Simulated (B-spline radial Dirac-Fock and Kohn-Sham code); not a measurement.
**An X-ray data sheet for Po⁴⁵⁺, step by step**

What does theory give for polonium as Po⁴⁵⁺? The session works out its X-ray form factor and Compton profile, the binding energy of each subshell and how cheaper methods do for the levels.

Program: B-spline radial Dirac-Fock and Kohn-Sham code, version 2. Model: a free atom or ion on a radial basis; each step names its model. All values are calculated, but those marked as tabulated.

### 1 The system

Po⁴⁵⁺, configuration [Kr] 4d3.

```yaml
nuclear_charge: 84
electrons: 39
mass_number: 209
nuclear_rms_radius: 5.5628 fm
```

Outer shells as boxes (Hund's rule, for the drawing alone; heavy ions are jj-coupled, and the calculation averages over the configuration):

```
[Kr] core
4d [↑ ][↑ ][↑ ][  ][  ]
```

### 2 Form factor and Compton profile

Model: Dirac-Fock average of configuration, finite nucleus; form factor of the spherical density, Waller-Hartree incoherent function, impulse-approximation Compton profiles.

The run's settings:

```ini
task = scatter
Z = 84
charge = 45
configuration = 1s2 2s2 2p6 3s2 3p6 3d10 4s2 4p6 4d3
mass_number = 209
rms_radius = 5.5628  # fm
s = [0.0, 0.07, 0.08, 0.09, 0.11, 0.13, 0.16, 0.19, 0.22, 0.26, 0.31, 0.37, 0.43, 0.51, 0.61, 0.72, 0.85, 1.01, 1.19, 1.41, 1.68, 1.98, 2.35]  # 1/A
pz = [0, 0.1, 0.2, 0.3, 0.4, 0.5, 0.6, 0.8, 1.0, 1.2, 1.4, 1.6, 1.8, 2.0, 2.5, 3.0, 4.0, 5.0, 7.0, 10.0, 15.0, 20.0, 30.0, 40.0, 60.0, 100.0]  # a.u.
photon_energy = [1000, 2000, 5000, 8047.8, 10000, 100000, 200000, 1000000]  # eV
```

From the run's result record (rounded, not every field):

```text
status: converged
form_factor [e]: [39.0, 38.925, 38.902, 38.876, 38.816, 38.743, 38.611, 38.454, 38.271, 37.989, 37.576, 36.999, 36.34, 35.35, 33.965, 32.305, 30.241, 27.678, 24.93, 21.948, 18.968, 16.443, 14.083]
incoherent: [2.9435e-11, 0.068245, 0.089061, 0.11261, 0.16784, 0.23379, 0.35242, 0.49406, 0.65788, 0.90918, 1.2726, 1.7736, 2.3359, 3.1625, 4.2841, 5.5818, 7.138, 9.0113, 11.003, 13.237, 15.677, 18.004, 20.377]
compton_total [1/a.u.]: [1.6764, 1.6762, 1.6756, 1.6746, 1.6732, 1.6713, 1.6691, 1.6633, 1.6559, 1.6468, 1.636, 1.6236, 1.6094, 1.5936, 1.5469, 1.4907, 1.3557, 1.2052, 0.92758, 0.66038, 0.40332, 0.24186, 0.099982, 0.048356, 0.015781, 0.0034757]
shells: ["1s1/2", "2s1/2", "2p1/2", "2p3/2", "3s1/2", "3p1/2", "3p3/2", "3d3/2", "3d5/2", "4s1/2", "4p1/2", "4p3/2", "4d3/2", "4d5/2"]
occupation: [2.0, 2.0, 2.0, 4.0, 2.0, 2.0, 4.0, 4.0, 6.0, 2.0, 2.0, 4.0, 1.2, 1.8]
mean_momentum [a.u.]: [94.338, 33.665, 44.01, 37.189, 17.182, 20.426, 18.446, 22.049, 21.395, 10.325, 11.572, 10.85, 12.289, 12.055]
r2 [bohr^2]: 2.0774
r_inverse [1/bohr]: 591.71
r1 [bohr]: 7.201
coherent [b]: [1009.3, 1001.6, 951.0, 867.84, 805.62, 62.15, 19.054, 0.94751]
incoherent_cross_section [b]: [0.029978, 0.11835, 0.69106, 1.6097, 2.2887, 13.705, 13.557, 8.0647]
radial_jk:
  4d: {"j0": [1.0, 0.99496, 0.99342, 0.99167, 0.98758, 0.98269, 0.97389, 0.96335, 0.95113, 0.93233, 0.90502, 0.86714, 0.82432, 0.76092, 0.67423, 0.57373, 0.45469, 0.31797, 0.18869, 0.076168, 0.005756, -0.0075118, 0.019898], "j2": [0.0, 0.002016, 0.0026306, 0.0033258, 0.0049553, 0.0068997, 0.010393, 0.014557, 0.019363, 0.026712, 0.037284, 0.051737, 0.067753, 0.090812, 0.1209, 0.15334, 0.1875, 0.21876, 0.23554, 0.22868, 0.18805, 0.12375, 0.051689], "j4": [0.0, 1.415e-06, 2.4119e-06, 3.8599e-06, 8.5949e-06, 1.6724e-05, 3.8195e-05, 7.5526e-05, 0.00013487, 0.00026041, 0.0005183, 0.0010292, 0.0018299, 0.0034793, 0.0067109, 0.01206, 0.021055, 0.035985, 0.056656, 0.083824, 0.11225, 0.12831, 0.1212], "r2": 0.14, "r4": 0.028555, "r6": 0.0076259}
```

The scattering functions against s = sin θ / λ:

```csv
s (1/Å),f (e),f / N,S(s)
0,39.00,1.000,0
0.0800,38.90,0.997,0.08906
0.110,38.82,0.995,0.1678
0.160,38.61,0.990,0.3524
0.220,38.27,0.981,0.6579
0.310,37.58,0.963,1.273
0.430,36.34,0.932,2.336
0.610,33.97,0.871,4.284
0.850,30.24,0.775,7.138
1.19,24.93,0.639,11.00
1.68,18.97,0.486,15.68
2.35,14.08,0.361,20.38
```

### 3 Binding energies

Model: Dirac-Fock average of configuration, Delta-SCF, finite nucleus, first-order Breit with its frequency dependence, self-energy and vacuum polarisation.

The run's settings:

```ini
task = binding
```

From the run's result record (rounded, not every field):

```text
status: converged
shells: ["K", "L1", "L2", "L3", "M1", "M2", "M3", "M4", "M5", "N1", "N2", "N3", "N4,5"]
total_energy_parts [Ha]: [-20869.1975, 29.4925068, -3.07954413, -0.642193756, 23.1569575, -4.82939875]
koopmans [eV]: [95924.3, 19257.4, 18567.1, 16105.6, 6334.59, 6029.29, 5454.13, 4967.79, 4846.99, 2876.45, 2733.86, 2552.4, 2326.29]
dirac_coulomb [eV]: [95860.0, 19230.8, 18535.6, 16078.4, 6327.74, 6021.54, 5447.64, 4959.24, 4838.97, 2875.43, 2732.73, 2551.46, 2325.27]
gaunt [eV]: [-390.314, -46.3367, -77.392, -51.5142, -9.7149, -15.9708, -10.4766, -7.338, -5.26477, -3.09954, -4.92385, -3.24992, -1.7522]
retardation [eV]: [29.4532, 4.1988, 8.00242, 8.04268, 0.952623, 1.67737, 1.6902, 0.767871, 0.749448, 0.368223, 0.586636, 0.59729, 0.320141]
breit_frequency [eV]: [7.88132, -0.628534, -0.163389, 3.44878, -0.175051, -0.236266, 0.740813, -0.0724623, 0.00980263, -0.0576025, -0.0868953, 0.235067, -0.0112287]
self_energy [eV]: [-238.378, -36.7784, -1.74705, -3.14028, -8.79307, -0.617605, -0.833543, 0.604493, 0.286656, -2.76568, -0.185883, -0.261056, 0.122532]
vacuum_polarisation [eV]: [52.5459, 7.70181, 0.612092, -0.252761, 1.80924, 0.155985, -0.0774098, -0.086814, -0.0819034, 0.570541, 0.0505184, -0.0254485, -0.0266389]
binding [eV]: [95321.2, 19158.9, 18464.9, 16035.0, 6311.82, 6006.55, 5438.68, 4953.11, 4834.67, 2870.45, 2728.17, 2548.75, 2323.93]
mean_radius [bohr]: [0.0155393, 0.0646065, 0.0529519, 0.062058, 0.165957, 0.156667, 0.172234, 0.14954, 0.154256, 0.338459, 0.334788, 0.358119, 0.352575]
```

total_energy_parts: Dirac-Coulomb, Gaunt, retardation, frequency dependence, self-energy, vacuum polarisation. 

Each level as Koopmans' value plus corrections (eV):

```csv
level,-ε,relaxation,Breit,QED,binding
K (1s),95924.3,-64.28,-352.98,-185.83,95321.2
L1 (2s),19257.4,-26.59,-42.77,-29.08,19158.9
L2 (2p1/2),18567.1,-31.50,-69.55,-1.13,18464.9
L3 (2p3/2),16105.6,-27.22,-40.02,-3.39,16035.0
M1 (3s),6334.6,-6.85,-8.94,-6.98,6311.8
M2 (3p1/2),6029.3,-7.75,-14.53,-0.46,6006.5
M3 (3p3/2),5454.1,-6.49,-8.05,-0.91,5438.7
M4 (3d3/2),4967.8,-8.55,-6.64,0.52,4953.1
M5 (3d5/2),4847.0,-8.02,-4.51,0.20,4834.7
N1 (4s),2876.5,-1.02,-2.79,-2.20,2870.5
N2 (4p1/2),2733.9,-1.13,-4.42,-0.14,2728.2
N3 (4p3/2),2552.4,-0.94,-2.42,-0.29,2548.8
"N4,5 (4d)",2326.3,-1.02,-1.44,0.10,2323.9
```

### 4 The levels by Dirac LDA

Model: Dirac-Kohn-Sham LDA (Slater exchange, VWN correlation), finite nucleus, spherical and without spin polarisation.

Recorded inputs:

```ini
task = binding-ladder
method = lda,vwn
relativity = dirac
```

From the run's result record (rounded, not every field):

```text
status: converged
shells: ["K", "L1", "L2", "L3", "M1", "M2", "M3", "M4", "M5", "N1", "N2", "N3", "N4,5"]
minus_eigenvalue [eV]: [95149.9, 18953.0, 18318.6, 15863.6, 6188.62, 5905.42, 5339.28, 4881.29, 4760.74, 2819.98, 2695.56, 2514.47, 2294.92]
delta_scf [eV]: [95849.6, 19110.6, 18514.2, 16029.0, 6253.55, 5974.1, 5402.13, 4953.43, 4830.9, 2853.93, 2729.95, 2546.66, 2327.93]
total_energy [Ha]: -20863.4911
dirac_fock_binding [eV]: [95321.2, 19158.9, 18464.9, 16035.0, 6311.82, 6006.55, 5438.68, 4953.11, 4834.67, 2870.45, 2728.17, 2548.75, 2323.93]
```

Beside the Dirac-Fock ΔSCF result with Breit and QED, in eV:

```csv
level,-ε,miss,ΔSCF,miss,Dirac-Fock
K,95149.9,-171.3,95849.6,+528.4,95321.2
L1,18953.0,-205.9,19110.6,-48.3,19158.9
L2,18318.6,-146.3,18514.2,+49.3,18464.9
L3,15863.6,-171.4,16029.0,-6.1,16035.0
M1,6188.6,-123.2,6253.5,-58.3,6311.8
M2,5905.4,-101.1,5974.1,-32.4,6006.5
M3,5339.3,-99.4,5402.1,-36.5,5438.7
M4,4881.3,-71.8,4953.4,+0.3,4953.1
M5,4760.7,-73.9,4830.9,-3.8,4834.7
N1,2820.0,-50.5,2853.9,-16.5,2870.5
N2,2695.6,-32.6,2729.9,+1.8,2728.2
N3,2514.5,-34.3,2546.7,-2.1,2548.8
"N4,5",2294.9,-29.0,2327.9,+4.0,2323.9
```

### 5 The levels by non-relativistic HF

Model: non-relativistic Hartree-Fock, average of configuration, point nucleus.

The run's settings:

```ini
task = binding-ladder
method = hf
relativity = nr
```

From the run's result record (rounded, not every field):

```text
status: converged
shells: ["1s", "2s", "2p", "3s", "3p", "3d", "4s", "4p", "4d"]
minus_eigenvalue [eV]: [85871.2, 16516.5, 15983.5, 5611.32, 5361.7, 4906.14, 2632.24, 2511.62, 2319.49]
delta_scf [eV]: [85819.6, 16494.9, 15958.3, 5605.84, 5355.57, 4898.13, 2631.4, 2510.72, 2318.46]
total_energy [Ha]: -19315.1905
```

Beside the Dirac-Fock ΔSCF result with Breit and QED, in eV:

```csv
level,-ε,miss,ΔSCF,miss,Dirac-Fock
1s,85871.2,-9450.0,85819.6,-9501.6,95321.2
2s,16516.5,-2642.4,16494.9,-2664.1,19158.9
2p,15983.5,-861.5,15958.3,-886.7,16845.0
3s,5611.3,-700.5,5605.8,-706.0,6311.8
3p,5361.7,-266.3,5355.6,-272.4,5628.0
3d,4906.1,+24.1,4898.1,+16.1,4882.0
4s,2632.2,-238.2,2631.4,-239.1,2870.5
4p,2511.6,-96.9,2510.7,-97.8,2608.6
4d,2319.5,-4.4,2318.5,-5.5,2323.9
```

Spin-orbit partners are averaged with weights 2j + 1.

### 6 Methods side by side

| method | level | eigenvalue miss (%) | ΔSCF miss (%) | time |
| --- | --- | --- | --- | --- |
| Dirac LDA | K | -0.18 | +0.55 | 3 s |
| non-relativistic HF | 1s | -9.91 | -9.97 | 0.49 s |
| Dirac-Fock + Breit + QED | all | - | reference | 6.3 s |

Times cover the ground state and all hole states of a step, on one thread of a shared host; states solved in an earlier step are reused, and a first call can include compiling.

### 7 Summary of results

| quantity | value |
| --- | --- |
| rms radius of the electron cloud | 0.231 bohr |
| form factor halves at | 1.6 1/Å |
| Compton profile at zero | 1.676 1/a.u. |
| deepest level listed, K (1s) | 95321.2 eV |
| least bound, N4,5 (4d) | 2323.9 eV |
| ionisation energy, NIST (theoretical) | 2345.00 eV |
| Dirac LDA, K: eigenvalue / ΔSCF | 95149.9 / 95849.6 eV |
| non-relativistic HF, 1s: eigenvalue / ΔSCF | 85871.2 / 85819.6 eV |

The form factor starts at the 39 electrons and halves by s = 1.6 1/Å. Incoherent scattering outweighs coherent from 1000 keV on, among the energies asked. The K (1s) level lies 64.3 eV under Koopmans' value by relaxation alone; Breit gives -352.98 and QED -185.83 eV. NIST's ionisation energy differs by +21.07 eV from the least binding energy; the calculation averages open shells over their j components and terms. Dirac LDA misses the K level by -0.2 % with its eigenvalue and by +0.6 % with ΔSCF. Breit and QED terms, which only the reference holds, shift this level by tenths of a per cent, so the eigenvalue's nearness can be cancellation. Non-relativistic HF misses the 1s level by -9.9 % with its eigenvalue and by -10.0 % with ΔSCF, as relativity is missing. The Hartree-Fock and Dirac-Fock values hold no electron correlation.
